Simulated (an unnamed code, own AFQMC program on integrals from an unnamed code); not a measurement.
# HBrF (doublet): AFQMC on the coupled-cluster ladder at distance Br1–H2 along a hydrogen transfer = 1.714 Å, cc-pVTZ, part 2 of 2

unnamed code, Gaussian basis, and an in-house AFQMC program on its integrals; all values are calculated; cc-pVTZ, frozen cores.

## (8) CCSDT(Q) on UHF

in.yaml

```yaml
crystal:
  periodic: [false, false, false]
  atoms:
    - {symbol: Br, position_ang: [0.000000, 0.000000, -1.442667]}
    - {symbol: H, position_ang: [0.000000, 0.000000, 0.271333]}
    - {symbol: F, position_ang: [0.000000, 0.000000, 1.171333]}
basis:
  gaussian: {orbitals: cc-pVTZ}
magnetization: {spin_polarized: true, initial_magnetization: 1}
correlation: {method: ccsdt_q, electrons: outside_noble_gas}
```

On the command line:

```
dft run in.yaml --threads 1 --pin off --events-out ev --progress --plain --max-ram 24576MiB --backend cuda --devices 0, --max-vram 18GiB
```

Log:

```text
Functional definition: HF
  name "HF"
  cite "Fock, Z. Phys. 61, 126 (1930) doi:10.1007/BF01340294"
  parent pbe
  exchange = exact_x
  correlation = 0
974 factors; integrals over basis functions are off by at most 2.5e-7 eV
mean field evaluation 1: about -72719.9274 eV, gradient 2.1e1 eV
mean field evaluation 2: about -72719.9318 eV, gradient 2.1e1 eV
mean field evaluation 4: about -72721.5511 eV, gradient 1.5e0 eV
mean field evaluation 8: about -72721.5742 eV, gradient 4.1e-4 eV
mean field evaluation 16: about -72721.5695 eV, gradient 1.9e-1 eV
mean field evaluation 32: about -72721.3582 eV, gradient 2.0e-6 eV
mean field evaluation 64: about -72721.3531 eV, gradient 8.2e-1 eV
mean field evaluation 96: about -72721.3561 eV, gradient 4.6e-1 eV
mean field evaluation 128: about -72721.5742 eV, gradient 1.9e-3 eV
mean field -72721.57423262 eV, -2672.4685605954 hartree, gradient 2.9e-6 eV, S^2 0.758908; 8 other end points of the search recorded, 0 dependent functions left out
determinant -72721.57423262 eV, -2672.4685605954 hartree, with singles and doubles -72733.37637444 eV, -2672.9022813076 hartree
determinant -72721.35819526 eV, -2672.4606213690 hartree, with singles and doubles -72733.21567157 eV, -2672.8963755861 hartree
determinant -72721.57423262 eV, -2672.4685605954 hartree, with singles and doubles -72733.38520004 eV, -2672.9026056422 hartree
determinant -72721.35819526 eV, -2672.4606213690 hartree, with singles and doubles -72733.22244294 eV, -2672.8966244292 hartree
15 core orbitals not correlated: weight in the atoms' cores, before any rotation towards them, 1.000 or more for the frozen orbitals, at most 0.000 for the correlated occupied ones
reference -72721.57423262 eV, -2672.4685605954 hartree; 8, 7 occupied and 64, 65 virtual orbitals, 974 factors
second order -11.26540873 eV of doubles, -0.00000000 eV of singles
cycle   1  -11.56228375 eV  change   -3.0e-1 eV  update   6.9e-2
cycle   2  -11.98341159 eV  change   -4.2e-1 eV  update   2.8e-2
cycle   3  -12.17887579 eV  change   -2.0e-1 eV  update   1.4e-2
cycle   4  -12.16070359 eV  change    1.8e-2 eV  update   4.4e-3
cycle   5  -12.14803536 eV  change    1.3e-2 eV  update   3.9e-3
cycle   6  -12.15018621 eV  change   -2.2e-3 eV  update   2.2e-3
cycle   7  -12.15412032 eV  change   -3.9e-3 eV  update   1.5e-3
cycle   8  -12.15370523 eV  change    4.2e-4 eV  update   6.2e-4
cycle   9  -12.15313510 eV  change    5.7e-4 eV  update   1.9e-4
cycle  10  -12.15349520 eV  change   -3.6e-4 eV  update   9.6e-5
cycle  11  -12.15321496 eV  change    2.8e-4 eV  update   4.4e-5
cycle  12  -12.15324381 eV  change   -2.9e-5 eV  update   1.7e-5
cycle  13  -12.15324013 eV  change    3.7e-6 eV  update   9.8e-6
cycle  14  -12.15323638 eV  change    3.7e-6 eV  update   3.4e-6
cycle  15  -12.15323844 eV  change   -2.1e-6 eV  update   1.6e-6
cycle  16  -12.15323941 eV  change   -9.7e-7 eV  update   7.1e-7
perturbative correction -0.01072765 eV, -0.0003942339 hartree
Total energy: -72733.73819968 eV, -2672.9155781399 hartree
```

Run time: 41 s. Hardware: 1 × NVIDIA H100 80GB HBM3 with 1 thread of AMD EPYC 7R13 (Zen 3), shared host; peak host memory 1.8 GiB.

From the report: ⟨S²⟩ of the determinant 0.759 (pure doublet: 0.75); correlation -12.1640 eV; T1 0.009; largest double amplitude 0.04.

## (9) B2PLYP (unrestricted)

in.yaml, as its differences from that of step 8:

```diff
@@ -9,2 +9,3 @@
 magnetization: {spin_polarized: true, initial_magnetization: 1}
-correlation: {method: ccsdt_q, electrons: outside_noble_gas}
+hamiltonian: {xc: {name: B2PLYP}}
+correlation: {electrons: outside_noble_gas}
```

On the command line:

```
dft run in.yaml --threads 1 --pin off --events-out ev --progress --plain --max-ram 8192MiB --backend cpu
```

Log:

```text
Functional definition: B2PLYP
  name "B2PLYP"
  cite "Grimme, J. Chem. Phys. 124, 034108 (2006) doi:10.1063/1.2148954"
  cite "Becke, Phys. Rev. A 38, 3098 (1988) doi:10.1103/PhysRevA.38.3098"
  cite "Lee, Yang & Parr, Phys. Rev. B 37, 785 (1988) doi:10.1103/PhysRevB.37.785"
  parameter a = 0.53
  parameter c = 0.27
  exchange = (1 - a)*b88_x + a*exact_x
  correlation = (1 - c)*lyp_c + c*(mp2_os + mp2_ss)
552 factors; integrals over basis functions are off by at most 1.1e-3 eV
mean field evaluation 1: about -72761.7585 eV, gradient 2.4e1 eV
mean field evaluation 2: about -72761.7695 eV, gradient 2.4e1 eV
mean field evaluation 4: about -72763.5969 eV, gradient 1.0e0 eV
mean field evaluation 8: about -72763.6124 eV, gradient 4.0e-2 eV
mean field evaluation 16: about -72763.6124 eV, gradient 3.8e-5 eV
mean field evaluation 32: about -72763.6092 eV, gradient 6.1e-2 eV
mean field -72763.61244865 eV, -2674.0134365400 hartree, gradient 8.7e-6 eV, S^2 0.754339; 2 other end points of the search recorded, 0 dependent functions left out
15 core orbitals not correlated: weight in the atoms' cores, before any rotation towards them, 1.000 or more for the frozen orbitals, at most 0.000 for the correlated occupied ones
reference -72763.61254659 eV, -2674.0134401393 hartree; 8, 7 occupied and 64, 65 virtual orbitals, 552 factors
second order -13.29841810 eV of doubles, -0.00000000 eV of singles
Total energy: -72767.20311948 eV, -2674.1453912592 hartree
```

It took 5.5 s on 1 thread of AMD EPYC 7R13 (Zen 3), shared host; peak memory 1.8 GiB.

From the report: ⟨S²⟩ of the determinant 0.754 (pure doublet: 0.75).

## (10) Phaseless AFQMC, CISD trial on UHF

It reads the integrals that the CCSD(T) run on this determinant wrote.

On the command line:

```
afqmc ham --method phaseless --trial cisd --walkers 2500 --populations 20 --least-time 60 --time-step 0.005 --steps-per-block 50 --equilibration-blocks 28 --max-blocks 4000 --target-error 0.00023 --factor-cut 1e-05 --start spin_pure --seed 5938 --release-times 0.24,0.51,0.99,1.5 --release-step 0.03 --release-every 4 --taylor-order 6
```

Log:

```text
orbitals 72  electrons 8 7  factors 488 of 552
reference energy -2672.46855960 Eh
CCSD correlation -0.43404436 Eh in 11 cycles, weight of the determinant in the CISD state 0.8922
energy of the start -2672.902134 Eh
 block  time / (1/Eh)  mean weight  energy / Eh
     1     0.250  0.9996  -2672.899803
     2     0.500  0.9996  -2672.905402
     3     0.750  1.0004  -2672.910223
     4     1.000  0.9993  -2672.911691
     5     1.250  1.0010  -2672.912394
     6     1.500  1.0000  -2672.913469
     7     1.750  0.9997  -2672.914456
     8     2.000  0.9992  -2672.915810
     9     2.250  1.0000  -2672.915496
    10     2.500  1.0010  -2672.914253
    11     2.750  0.9993  -2672.914656
    12     3.000  1.0002  -2672.916289
    13     3.250  0.9996  -2672.914991
    14     3.500  1.0002  -2672.916020
    15     3.750  0.9996  -2672.913823
    16     4.000  1.0006  -2672.914363
    17     4.250  0.9996  -2672.915222
    18     4.500  0.9991  -2672.914839
    19     4.750  0.9999  -2672.915803
    20     5.000  0.9991  -2672.917871
    21     5.250  0.9994  -2672.915490
    22     5.500  0.9997  -2672.915091
    23     5.750  1.0001  -2672.915311
    24     6.000  0.9992  -2672.914013
    25     6.250  0.9997  -2672.913769
    26     6.500  0.9995  -2672.916296
    27     6.750  0.9999  -2672.916419
    28     7.000  0.9997  -2672.916539
    29     7.250  0.9997  -2672.915800
    30     7.500  0.9997  -2672.914080
    31     7.750  0.9997  -2672.914483
    32     8.000  0.9999  -2672.916200
    33     8.250  1.0004  -2672.915654
    34     8.500  0.9996  -2672.915511
    35     8.750  1.0003  -2672.914884
    36     9.000  0.9997  -2672.914636
    37     9.250  1.0001  -2672.916402
    38     9.500  1.0005  -2672.915660
    39     9.750  0.9996  -2672.915712
    40    10.000  1.0002  -2672.915985
    41    10.250  1.0006  -2672.915454
    42    10.500  1.0000  -2672.915373
    43    10.750  1.0001  -2672.916367
    44    11.000  0.9996  -2672.916460
    45    11.250  1.0008  -2672.915487
    46    11.500  1.0003  -2672.914986
    47    11.750  0.9991  -2672.915642
    48    12.000  0.9999  -2672.915587
    49    12.250  0.9995  -2672.915030
    50    12.500  1.0001  -2672.915832
    51    12.750  0.9998  -2672.916477
    52    13.000  0.9993  -2672.916706
    53    13.250  0.9998  -2672.916075
    54    13.500  0.9992  -2672.915488
    55    13.750  0.9999  -2672.917722
    56    14.000  1.0003  -2672.914343
    57    14.250  0.9999  -2672.914289
    58    14.500  1.0005  -2672.916536
    59    14.750  0.9997  -2672.915217
    60    15.000  1.0004  -2672.914358
    61    15.250  0.9995  -2672.916588
    62    15.500  0.9995  -2672.915108
    63    15.750  1.0000  -2672.915538
    64    16.000  0.9996  -2672.914698
    65    16.250  1.0001  -2672.914838
    66    16.500  1.0000  -2672.915170
    67    16.750  0.9995  -2672.916052
    68    17.000  0.9998  -2672.914277
    69    17.250  0.9999  -2672.914585
    70    17.500  1.0001  -2672.914301
    71    17.750  1.0002  -2672.916200
    72    18.000  0.9997  -2672.915287
    73    18.250  1.0008  -2672.913981
    74    18.500  1.0005  -2672.914291
    75    18.750  1.0001  -2672.915032
    76    19.000  0.9999  -2672.917096
    77    19.250  1.0009  -2672.916102
    78    19.500  0.9999  -2672.916944
error from the spread of 20 populations
released: time / (1/Eh)  energy / Eh  error  mean overlap
  0.24  -2672.915626  0.000128  0.9970
  0.51  -2672.915532  0.000219  0.9924
  0.99  -2672.915763  0.000276  0.9783
  1.50  -2672.915353  0.000419  0.9674
energy -2672.915490 +/- 0.000216 Eh
```

Energy -72733.7358 ± 0.0059 eV. Caveats: constraint bias not in the error.

## (11) AFQMC on the ladder

On the UHF determinant, counted from CCSDT(Q) (a yardstick, not exact):

```
                                                level  energy (eV)  from CCSDT(Q) (kJ/mol)  statistical error (kJ/mol)
                                                   HF  -72721.5742                 +1173.6                                     
                                                  MP2  -72732.8396                   +86.7                                     
                                                 CCSD  -72733.3852                   +34.1                                     
                                              CCSD(T)  -72733.7118                    +2.6                                     
                                             CCSDT(Q)  -72733.7382                     0.0                                     
Phaseless AFQMC, CISD trial, step 0.005, 2500 walkers  -72733.7358                    +0.2                         0.6
```

The functionals' totals stand on their own zeros and serve differences with other points: PBE -72766.852 eV; r2SCAN -72778.404 eV; PBE0 -72769.281 eV; B3LYP -72780.851 eV; wB97M-V -72775.247 eV; B2PLYP -72767.203 eV.

## (12) Results

This closing draws on all 2 parts.

| quantity | value |
| --- | --- |
| CCSD(T) on UHF from CCSDT(Q) | +2.6 kJ/mol |
| Phaseless AFQMC, CISD trial on UHF from CCSDT(Q) | +0.2 ± 0.6 kJ/mol |

**Reading.** On UHF the phaseless walk with the CISD trial lies +0.2 kJ/mol from CCSDT(Q), within three error bars. Error bars are statistical and leave out the constraint, the time step and what remains of the start.
